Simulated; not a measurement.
# Cu: symmetry broken, then relaxed and further scans, part 2 of 2

This session takes Cu and sets out to disturb the structure and relax it again.

DFT PBE, scalar-relativistic, plane waves, PAW. The steps go on from the part before.

## 13. Relaxing from there

Contents of input.yaml:

```yaml
crystal:
  lattice:
    - [-0.0177798347, 1.7477929974, 1.8130203901]
    - [1.9166060929, -0.0279904237, 1.8232309791]
    - [1.8633474082, 1.7047449017, 0.025268261]
  atoms:
    - { symbol: Cu, position: [0.0, 0.0, 0.0] }
basis:
  ecutwfc: 420
kpoints:
  mp_grid: { grid: [16, 16, 16] }
hamiltonian:
  xc: pbe
scf:
  occupations: { method: gaussian, width: 0.15 }
output:
  forces: true
  stress: true
  eigenvalues: true
relax:
  adjacent_minimum: "off"
  f_tol: 0.01
  max_steps: 80
  cell: { stress_tol: 0.1 }
```

On the command line:

```bash
dft run input.yaml --threads 1 --pin off --max-ram 2560MiB --backend cpu --events-out ev --progress --plain --runs-dir out
```

What it wrote:

```text
Warning: RAYON_NUM_THREADS=1 ignored (pool sized by the plan → 1); use --threads N
Engine: dft, x86_64-unknown-linux-gnu
Pseudopotentials: kind: paw
Pseudopotential: Cu, paw, valence charge 19, recommended cutoff 420 eV (normal), Cu.paw
Functional definition: PBE
  parameter kappa = 0.804
  parameter beta = 0.06672455060314922
  exchange = pbe_x(kappa = kappa, mu = beta*pi^2/3)
  correlation = pbe_c(beta = beta)
Crystal: 1 atoms, lattice volume = 11.927 Å³
Basis set: ecut = 420 eV, 243 PW (Γ), exchange–correlation on 36×36×36 points (8 copies of the dense FFT grid, shifted against one another)
Bands: 14, of which v1, the nominal top of the filled ones, is band 10 counted from 1 (9 counted from 0)
Symmetry: 2 space group operations
Space group: P-1 (ITA 2), of the structure as read, at distance tolerance 2.3e-5 Å
k-points: 2052 of 4096
Non-local potential: Cu, projectors of the file, l = 0: 3, l = 1: 2, l = 2: 3, l = 3: 1
PAW form: soft (Blöchl's): semilocal exchange-correlation on the pseudo side does not see the compensation charge
PAW one-centre angular grid: Cu, 590 points (default); XC on 64 Gauss nodes
Initial density: superposition of atomic densities (neutral atoms: chi_scale 0, normalization atom), corrected by the library's trained network
Initial wavefunctions: pseudopotential atomic-orbital guess
Functional: x = pbe(κ = 0.804, μ = 0.2195149727645171), c = pbe(β = 0.06672455060314922)
SCF iter   1: F=—  HF=-6625.162016 eV  |F-HF|=—  |Δ(HF+E_count)|=         —  Δρ=9.53e-4  dr2=4.46e-5  ethr=1.77e-3  ⟨swp⟩=5.1  Hψ=141875  notcnv=0
preconditioner: auto → none  [metal: Δε(μ)=0.011 eV  Ē_g=16.963 eV  σ=0.150 eV  W_gap=0.04  n_scr=0 (ndim 8)  ℏωp=35.7 eV  f_vac=0.000  D(μ)=0.33/eV (n_scr^D=0)]
SCF iter   2: F=—  HF=-6625.162131 eV  |F-HF|=—  |Δ(HF+E_count)|=   1.16e-4  Δρ=3.99e-4  dr2=5.44e-6  ethr=2.35e-7  ⟨swp⟩=2.2  Hψ=65785  notcnv=0
SCF iter   3: F=—  HF=-6625.162145 eV  |F-HF|=—  |Δ(HF+E_count)|=   1.33e-5  Δρ=7.94e-5  dr2=1.85e-7  ethr=2.86e-8  ⟨swp⟩=2.2  Hψ=36920  notcnv=0
iter 4 did not close the SCF: its close was put off for the readings that it lacked (scf_convergence_deferred on its scf_iter line)
SCF iter   4: F=-6625.162145 eV  HF=-6625.162145 eV  |F-HF|=5.63e-9  |Δ(HF+E_count)|=   6.07e-7  Δρ=1.27e-5  dr2=8.97e-9  ethr=9.72e-10  ⟨swp⟩=2.2  Hψ=38303  notcnv=0
iter 5 did not close the SCF: its close was put off for the readings that it lacked (scf_convergence_deferred on its scf_iter line)
SCF iter   5: F=-6625.162145 eV  HF=-6625.162145 eV  |F-HF|=1.78e-9  |Δ(HF+E_count)|=  2.27e-11  Δρ=3.04e-6  dr2=5.28e-10  ethr=4.72e-11  ⟨swp⟩=2.0  Hψ=39461  notcnv=0
SCF iter   6: F=-6625.162145 eV  HF=-6625.162145 eV  |F-HF|=7.19e-11  |Δ(HF+E_count)|=  2.45e-10  Δρ=4.30e-7  dr2=8.80e-12  ethr=2.78e-12  ⟨swp⟩=2.3  Hψ=92533  notcnv=0
SCF 1 converged in 6 iterations: F = -6625.162145 eV  dr2 = 8.80e-12
relax step   1: F+E_penalty+E_count = -6625.16214525 eV  Δ(F+E_penalty+E_count) = +0.000e0 eV  max|allowed force component| = 0.000e0 eV/Å  Δτ_max = 0.0000 Å  P = +0.833 GPa  Ω = 11.927 Å³  (6 SCF iters, dr2 threshold 1.00e-7 eV, accepted)
Crystal: 1 atoms, lattice volume = 11.937 Å³
Initial density: handed on by an earlier stage of this run
Initial wavefunctions: those handed on with the density
iter 1 solved again at ethr=2.05e-7 eV; its pass at ethr=3.10e-3 eV (dr2=3.89e-5 eV) is discarded
SCF iter   1: F=—  HF=-6625.168387 eV  |F-HF|=—  |Δ(HF+E_count)|=         —  Δρ=1.05e-3  dr2=4.17e-5  ethr=2.05e-7  ⟨swp⟩=2.8  Hψ=215962  notcnv=0
preconditioner: auto → none  [metal: Δε(μ)=0.004 eV  Ē_g=16.942 eV  σ=0.150 eV  W_gap=0.01  n_scr=0 (ndim 8)  ℏωp=35.6 eV  f_vac=0.000  D(μ)=0.31/eV (n_scr^D=0)]
SCF iter   2: F=—  HF=-6625.168376 eV  |F-HF|=—  |Δ(HF+E_count)|=   1.13e-5  Δρ=4.40e-4  dr2=6.72e-6  ethr=2.05e-7  ⟨swp⟩=1.0  Hψ=28734  notcnv=0
SCF iter   3: F=—  HF=-6625.168375 eV  |F-HF|=—  |Δ(HF+E_count)|=   5.33e-7  Δρ=9.24e-5  dr2=5.16e-7  ethr=3.54e-8  ⟨swp⟩=2.3  Hψ=40508  notcnv=0
iter 4 did not close the SCF: its close was put off for the readings that it lacked (scf_convergence_deferred on its scf_iter line)
SCF iter   4: F=-6625.168375 eV  HF=-6625.168375 eV  |F-HF|=4.57e-9  |Δ(HF+E_count)|=   7.99e-8  Δρ=1.77e-5  dr2=1.40e-8  ethr=2.72e-9  ⟨swp⟩=2.0  Hψ=39079  notcnv=0
iter 5 did not close the SCF: its close was put off for the readings that it lacked (scf_convergence_deferred on its scf_iter line)
SCF iter   5: F=-6625.168375 eV  HF=-6625.168375 eV  |F-HF|=5.37e-11  |Δ(HF+E_count)|=   8.91e-9  Δρ=1.08e-6  dr2=3.77e-11  ethr=7.37e-11  ⟨swp⟩=2.4  Hψ=39045  notcnv=0
SCF iter   6: F=-6625.168375 eV  HF=-6625.168375 eV  |F-HF|=9.09e-13  |Δ(HF+E_count)|=  7.55e-11  Δρ=1.24e-7  dr2=3.85e-13  ethr=1.00e-12  ⟨swp⟩=1.4  Hψ=81468  notcnv=0
SCF 2 converged in 6 iterations: F = -6625.168375 eV  dr2 = 3.85e-13
relax step   2: F+E_penalty+E_count = -6625.16837521 eV  Δ(F+E_penalty+E_count) = -6.230e-3 eV  max|allowed force component| = 0.000e0 eV/Å  Δτ_max = 0.0000 Å  P = +0.526 GPa  Ω = 11.937 Å³  energy of the carried Pulay correction = -2.029e-5 eV  (6 SCF iters, dr2 threshold 1.00e-7 eV, accepted)
Crystal: 1 atoms, lattice volume = 11.864 Å³
Basis set: ecut = 420 eV, 257 PW (Γ), exchange–correlation on 36×36×36 points (8 copies of the dense FFT grid, shifted against one another)
iter 1 solved again at ethr=5.11e-6 eV; its pass at ethr=3.10e-3 eV (dr2=9.72e-4 eV) is discarded
SCF iter   1: F=—  HF=-6625.175700 eV  |F-HF|=—  |Δ(HF+E_count)|=         —  Δρ=3.96e-3  dr2=8.28e-4  ethr=5.11e-6  ⟨swp⟩=2.5  Hψ=222584  notcnv=0
preconditioner: auto → none  [metal: Δε(μ)=0.000 eV  Ē_g=16.970 eV  σ=0.150 eV  W_gap=0.00  n_scr=0 (ndim 8)  ℏωp=35.8 eV  f_vac=0.000  D(μ)=0.30/eV (n_scr^D=0)]
SCF iter   2: F=—  HF=-6625.175518 eV  |F-HF|=—  |Δ(HF+E_count)|=   1.83e-4  Δρ=1.32e-3  dr2=6.58e-5  ethr=4.36e-6  ⟨swp⟩=2.0  Hψ=39690  notcnv=0
SCF iter   3: F=—  HF=-6625.175505 eV  |F-HF|=—  |Δ(HF+E_count)|=   1.27e-5  Δρ=4.09e-4  dr2=9.56e-6  ethr=3.46e-7  ⟨swp⟩=2.1  Hψ=39595  notcnv=0
SCF iter   4: F=—  HF=-6625.175505 eV  |F-HF|=—  |Δ(HF+E_count)|=   3.19e-7  Δρ=5.55e-5  dr2=1.06e-7  ethr=5.03e-8  ⟨swp⟩=2.4  Hψ=41475  notcnv=0
iter 5 did not close the SCF: its close was put off for the readings that it lacked (scf_convergence_deferred on its scf_iter line)
SCF iter   5: F=-6625.175506 eV  HF=-6625.175506 eV  |F-HF|=1.02e-10  |Δ(HF+E_count)|=   1.75e-7  Δρ=4.10e-6  dr2=5.16e-10  ethr=5.57e-10  ⟨swp⟩=2.2  Hψ=46025  notcnv=0
SCF iter   6: F=-6625.175506 eV  HF=-6625.175506 eV  |F-HF|=1.00e-11  |Δ(HF+E_count)|=  9.82e-11  Δρ=3.73e-7  dr2=9.00e-12  ethr=2.72e-12  ⟨swp⟩=2.0  Hψ=92193  notcnv=0
SCF 3 converged in 6 iterations: F = -6625.175506 eV  dr2 = 9.00e-12
relax step   3: F+E_penalty+E_count = -6625.17550558 eV  Δ(F+E_penalty+E_count) = -7.130e-3 eV  max|allowed force component| = 0.000e0 eV/Å  Δτ_max = 0.0000 Å  P = +1.208 GPa  Ω = 11.864 Å³  energy of the carried Pulay correction = +3.021e-7 eV  (6 SCF iters, dr2 threshold 1.00e-7 eV, accepted)
Crystal: 1 atoms, lattice volume = 11.955 Å³
Basis set: ecut = 420 eV, 259 PW (Γ), exchange–correlation on 36×36×36 points (8 copies of the dense FFT grid, shifted against one another)
iter 1 solved again at ethr=3.07e-6 eV; its pass at ethr=3.10e-3 eV (dr2=5.82e-4 eV) is discarded
SCF iter   1: F=—  HF=-6625.176414 eV  |F-HF|=—  |Δ(HF+E_count)|=         —  Δρ=2.89e-3  dr2=6.19e-4  ethr=3.07e-6  ⟨swp⟩=2.0  Hψ=210606  notcnv=0
preconditioner: auto → none  [metal: Δε(μ)=0.030 eV  Ē_g=16.920 eV  σ=0.150 eV  W_gap=0.11  n_scr=0 (ndim 8)  ℏωp=35.6 eV  f_vac=0.000  D(μ)=0.30/eV (n_scr^D=0)]
SCF iter   2: F=—  HF=-6625.176288 eV  |F-HF|=—  |Δ(HF+E_count)|=   1.26e-4  Δρ=3.85e-4  dr2=7.64e-6  ethr=3.07e-6  ⟨swp⟩=2.3  Hψ=40005  notcnv=0
SCF iter   3: F=—  HF=-6625.176279 eV  |F-HF|=—  |Δ(HF+E_count)|=   8.97e-6  Δρ=1.99e-4  dr2=3.04e-6  ethr=4.02e-8  ⟨swp⟩=2.1  Hψ=40297  notcnv=0
iter 4 did not close the SCF: its close was put off for the readings that it lacked (scf_convergence_deferred on its scf_iter line)
SCF iter   4: F=-6625.176278 eV  HF=-6625.176278 eV  |F-HF|=1.96e-8  |Δ(HF+E_count)|=   5.76e-7  Δρ=1.83e-5  dr2=1.11e-8  ethr=1.60e-8  ⟨swp⟩=2.1  Hψ=40011  notcnv=0
iter 5 did not close the SCF: its close was put off for the readings that it lacked (scf_convergence_deferred on its scf_iter line)
SCF iter   5: F=-6625.176278 eV  HF=-6625.176278 eV  |F-HF|=5.73e-9  |Δ(HF+E_count)|=   4.39e-8  Δρ=7.32e-6  dr2=2.52e-9  ethr=5.84e-11  ⟨swp⟩=2.0  Hψ=48331  notcnv=0
SCF iter   6: F=-6625.176278 eV  HF=-6625.176278 eV  |F-HF|=6.55e-11  |Δ(HF+E_count)|=   1.42e-9  Δρ=8.65e-7  dr2=3.04e-11  ethr=1.33e-11  ⟨swp⟩=2.3  Hψ=101698  notcnv=0
SCF 4 converged in 6 iterations: F = -6625.176278 eV  dr2 = 3.04e-11
relax step   4: F+E_penalty+E_count = -6625.17627836 eV  Δ(F+E_penalty+E_count) = -7.728e-4 eV  max|allowed force component| = 0.000e0 eV/Å  Δτ_max = 0.0000 Å  P = +0.084 GPa  Ω = 11.955 Å³  energy of the carried Pulay correction = -6.883e-5 eV  (6 SCF iters, dr2 threshold 1.00e-7 eV, accepted)
Crystal: 1 atoms, lattice volume = 11.962 Å³
iter 1 solved again at ethr=3.37e-8 eV; its pass at ethr=3.10e-3 eV (dr2=6.41e-6 eV) is discarded
SCF iter   1: F=—  HF=-6625.176292 eV  |F-HF|=—  |Δ(HF+E_count)|=         —  Δρ=2.57e-4  dr2=4.29e-6  ethr=3.37e-8  ⟨swp⟩=3.0  Hψ=206883  notcnv=0
preconditioner: auto → none  [metal: Δε(μ)=0.049 eV  Ē_g=16.898 eV  σ=0.150 eV  W_gap=0.18  n_scr=0 (ndim 8)  ℏωp=35.6 eV  f_vac=0.000  D(μ)=0.31/eV (n_scr^D=0)]
SCF iter   2: F=—  HF=-6625.176291 eV  |F-HF|=—  |Δ(HF+E_count)|=   1.83e-6  Δρ=6.71e-5  dr2=2.16e-7  ethr=2.26e-8  ⟨swp⟩=1.7  Hψ=36586  notcnv=0
iter 3 did not close the SCF: its close was put off for the readings that it lacked (scf_convergence_deferred on its scf_iter line)
SCF iter   3: F=-6625.176290 eV  HF=-6625.176291 eV  |F-HF|=1.75e-8  |Δ(HF+E_count)|=   6.11e-8  Δρ=2.29e-5  dr2=3.34e-8  ethr=1.14e-9  ⟨swp⟩=2.0  Hψ=39278  notcnv=0
iter 4 did not close the SCF: its close was put off for the readings that it lacked (scf_convergence_deferred on its scf_iter line)
SCF iter   4: F=-6625.176291 eV  HF=-6625.176291 eV  |F-HF|=8.06e-10  |Δ(HF+E_count)|=   1.13e-9  Δρ=2.94e-6  dr2=2.53e-10  ethr=1.76e-10  ⟨swp⟩=2.5  Hψ=42250  notcnv=0
iter 5 did not close the SCF: its close was put off for the readings that it lacked (scf_convergence_deferred on its scf_iter line)
SCF iter   5: F=-6625.176291 eV  HF=-6625.176291 eV  |F-HF|=1.82e-12  |Δ(HF+E_count)|=  8.79e-10  Δρ=3.04e-7  dr2=3.96e-12  ethr=1.33e-12  ⟨swp⟩=2.0  Hψ=47553  notcnv=0
SCF iter   6: F=-6625.176291 eV  HF=-6625.176291 eV  |F-HF|=1.82e-12  |Δ(HF+E_count)|=  9.09e-13  Δρ=3.60e-8  dr2=5.03e-14  ethr=1.00e-12  ⟨swp⟩=1.2  Hψ=66915  notcnv=0
SCF 5 converged in 6 iterations: F = -6625.176291 eV  dr2 = 5.03e-14
relax step   5: F+E_penalty+E_count = -6625.17629051 eV  Δ(F+E_penalty+E_count) = -1.216e-5 eV  max|allowed force component| = 0.000e0 eV/Å  Δτ_max = 0.0000 Å  P = +0.003 GPa  Ω = 11.962 Å³  energy of the carried Pulay correction = -7.450e-5 eV  (6 SCF iters, dr2 threshold 1.00e-7 eV, accepted)
Initial wavefunctions: pseudopotential atomic-orbital guess (no wavefunctions were taken with the density)
iter 1 solved again at ethr=1.72e-8 eV; its pass at ethr=3.10e-3 eV (dr2=3.28e-6 eV) is discarded
SCF iter   1: F=—  HF=-6625.175907 eV  |F-HF|=—  |Δ(HF+E_count)|=         —  Δρ=1.06e-3  dr2=3.21e-6  ethr=1.72e-8  ⟨swp⟩=3.0  Hψ=225587  notcnv=0
preconditioner: auto → none  [metal: Δε(μ)=0.048 eV  Ē_g=16.897 eV  σ=0.150 eV  W_gap=0.18  n_scr=0 (ndim 8)  ℏωp=35.6 eV  f_vac=0.000  D(μ)=0.31/eV (n_scr^D=0)]
SCF iter   2: F=—  HF=-6625.176163 eV  |F-HF|=—  |Δ(HF+E_count)|=   2.56e-4  Δρ=5.34e-4  dr2=9.42e-7  ethr=1.69e-8  ⟨swp⟩=1.0  Hψ=28728  notcnv=0
SCF iter   3: F=—  HF=-6625.176248 eV  |F-HF|=—  |Δ(HF+E_count)|=   8.44e-5  Δρ=5.51e-5  dr2=1.44e-7  ethr=4.96e-9  ⟨swp⟩=1.6  Hψ=32169  notcnv=0
SCF iter   4: F=—  HF=-6625.176248 eV  |F-HF|=—  |Δ(HF+E_count)|=   2.09e-7  Δρ=1.08e-5  dr2=1.79e-9  ethr=7.57e-10  ⟨swp⟩=2.2  Hψ=38428  notcnv=0
SCF iter   5: F=—  HF=-6625.176248 eV  |F-HF|=—  |Δ(HF+E_count)|=   2.99e-8  Δρ=1.53e-6  dr2=1.69e-10  ethr=9.40e-12  ⟨swp⟩=2.4  Hψ=40941  notcnv=0
SCF iter   6: F=-6625.176248 eV  HF=-6625.176248 eV  |F-HF|=3.64e-12  |Δ(HF+E_count)|=  2.46e-11  Δρ=2.40e-7  dr2=4.21e-12  ethr=1.00e-12  ⟨swp⟩=4.0  Hψ=90528  notcnv=0
SCF 6 converged in 6 iterations: F = -6625.176248 eV  dr2 = 4.21e-12
relax step   6: F+E_penalty+E_count = -6625.17624801 eV  Δ(F+E_penalty+E_count) = +4.250e-5 eV  max|allowed force component| = 0.000e0 eV/Å  Δτ_max = 0.0000 Å  P = +0.010 GPa  Ω = 11.962 Å³  stress off target by 3.74e-2 GPa  SCF on the basis re-selected at this cell (its energy is not comparable with the rows above)  (6 SCF iters)
basis re-selected at this cell: Δ(F+E_penalty+E_count) = +4.250e-5 eV, ΔP = +0.007 GPa vs the last step (what re-selecting the basis moved, of the pressure what is left beyond the Pulay correction that the steps carried, after the strain that the cell walked since its last selection, with what the two solves' SCF thresholds leave and, on support functions, any second-order correction that the steps lacked; it is no measure of the basis error at this ecutwfc). This SCF's stress stands 3.74e-2 GPa from its target on what of the cell is left free (relax.cell.stress_tol is 1.00e-1 GPa) and its largest allowed force component is 0.00e0 eV/Å (relax.f_tol is 1.00e-2 eV/Å): within both
SCF converged after 6 iterations
Free energy (F): -6625.176248 eV
Harris-Foulkes:  -6625.176248 eV  (|F-HF|=3.64e-12)
Internal energy: -6625.172814 eV  (E = F + TS)
E sigma→0 (E₀):  -6625.174531 eV
Entropy (-TS):   -0.003434 eV (-3.434 meV/atom)
Fermi energy:    16.467988 eV
--- Per-component energies (eV) ---
  E_band       = -363.802499
  E_kinetic    = 299.800818
  E_local      = -4073.825464  (includes V_loc(G=0)·N_el)
  E_nonlocal   = 389.924080
  E_hartree    = 1793.901870
  E_xc         = -89.479009
  E_vxc        = -115.465281  (∫ρ·V_xc dr)
  E_paw        = -1662.984759  (= ΣΔE_a)
  E_vpaw       = -452.040805  (= ΣTr[D̂ρ^β])
  E_aug_tail   = 0.000245  (compensation charges beyond the density's cutoff)
  E_ewald      = -3282.510594
  E_smearing   = -0.003434  (= −TS)
  E_closure    = 0.000000  (closes the sum)
  Σ components = -6625.176248   (vs F -6625.176248, Δ=0.00e0)
--- Forces (eV/Å), atoms counted from 1 ---
  atom   1  Cu     0.00000000     0.00000000     0.00000000
  max |Σ_I F_I| component: 0.00e0 eV/Å
--- Stress (GPa, compression-positive) ---
        0.019606      -0.014070       0.006821
       -0.014070       0.025938       0.001446
        0.006821       0.001446      -0.016061
  P = ⅓ Tr σ = 0.0098 GPa (0.098 kbar)
--- Band table (eV; the first three rows and the last of 2052) ---
  k-point 0: bands = ["-96.0457", "-53.3608", "-53.3608", "-53.3607", "7.1826", "13.5325", "13.5356", "13.5366", "14.3501", "14.3537", "38.9994", "41.3980", "41.4019", "41.4075"]
  k-point 1: bands = ["-96.0452", "-53.3646", "-53.3614", "-53.3614", "7.3238", "13.5045", "13.5604", "13.5632", "14.3397", "14.3432", "38.0659", "39.9912", "40.9618", "40.9679"]
  k-point 2: bands = ["-96.0438", "-53.3757", "-53.3630", "-53.3630", "7.7414", "13.4255", "13.6264", "13.6293", "14.3219", "14.3249", "35.1100", "39.5607", "40.2083", "40.2161"]
  k-point 2051: bands = ["-96.0328", "-53.4629", "-53.3762", "-53.3762", "11.4797", "13.4996", "13.5044", "14.9163", "14.9173", "15.4824", "20.1863", "37.4859", "38.2193", "38.2464"]
--- Relaxed structure (5 steps of the walk, 5 accepted, 1 SCFs on fresh bases) ---
  F+E_penalty+E_count = -6625.17624801 eV   max|allowed force component| = 0.000e0 eV/Å   (the final SCF, on the basis selected at the relaxed cell)
  cell:  # Å, volume = 11.9615 Å³
    - [6.535115585443521e-5, 1.8145992009512768, 1.8160646667782296]
    - [1.8147588687400644, 0.00014316903652238956, 1.8160055525617376]
    - [1.81498258545356, 1.8147807779283096, -8.369501899262166e-5]
  atoms:
    - { symbol: Cu, position: [0.0, 0.0, 0.0] }
```

Run time: 53 s. Hardware: 1 thread of AMD EPYC 9R45 (Zen 5), shared host; peak memory 0.75 GiB.

Relaxation path:

| step | E - E(step 1) (eV/cell) | largest force component (eV/Å) | pressure (GPa) | volume (Å³) |
| --- | --- | --- | --- | --- |
| 1 | 0.0000 | 0.0000 | 0.83 | 11.93 |
| 2 | -0.0062 | 0.0000 | 0.53 | 11.94 |
| 3 | -0.0134 | 0.0000 | 1.21 | 11.86 |
| 4 | -0.0141 | 0.0000 | 0.08 | 11.95 |
| 5 | -0.0141 | 0.0000 | 0.00 | 11.96 |
| 6 | -0.0141 | 0.0000 | 0.01 | 11.96 |

Step 1 is the start. Step 6 repeats the geometry before it on a plane-wave basis chosen anew for that cell, so its energy need not be comparable with the rows above.

|  | before | after | change |
| --- | --- | --- | --- |
| a (Å) | 2.518 | 2.567 | +1.9 % |
| b (Å) | 2.645 | 2.567 | -3.0 % |
| c (Å) | 2.526 | 2.567 | +1.6 % |
| α (°) | 57.71 | 60.01 | +4.0 % |
| β (°) | 61.94 | 60.02 | -3.1 % |
| γ (°) | 61.07 | 59.97 | -1.8 % |
| volume (Å³/atom) | 11.93 | 11.96 | +0.3 % |
| shortest distance (Å) | 2.498 | 2.566 | +2.7 % |
| space group (0.01 Å) | P-1 | Fm-3m | changed |

## 14. Results

The summary covers parts 1 to 2. Changes of volume or cell count from the first structure of part 1.

| quantity | value |
| --- | --- |
| cost of the disturbance (symmetry broken, then relaxed, step 4) | 217.4 meV/atom |
| end of the relaxation, from the reference (symmetry broken, then relaxed, step 4) | +217.4 meV/atom |
| final space group (symmetry broken, then relaxed, step 4) | P-1 (tolerance 0.05 Å; reference Fm-3m) |
| cost of the disturbance (test of stability by relaxation, step 10) | 14.1 meV/atom |
| end of the relaxation, from the reference (test of stability by relaxation, step 10) | -0.0 meV/atom |
| final space group (test of stability by relaxation, step 10) | Fm-3m (tolerance 0.05 Å; reference Fm-3m) |
| volume change (test of stability by relaxation, step 10) | +0.05 % |
| step 3, run with mixing.algorithm anderson, mixing.beta 0.7 (against step 2) | 0.0 meV/atom |
| step 6, run with mp_grid.grid [8, 8, 8], xc rpbe, ecutwfc left out (against step 5) | converged; the pressure goes from 12.8 to 17.9 GPa |
| step 8, run with ecutrho_ratio 1 (against step 7) | converged, 6 SCF cycles; not a sound result |
| step 12, run with mp_grid.grid [13, 13, 13], accuracy medium, ecutwfc left out (against step 11) | -1.6 meV/atom |

What this shows: Symmetry broken, then relaxed, step 4: it ends 217.4 meV/atom above the reference, since the strained cell was held fixed. Test of stability by relaxation, step 10: the relaxation returns to the undisturbed structure, within 1.5 meV/atom: a sign of a true local minimum against this disturbance.
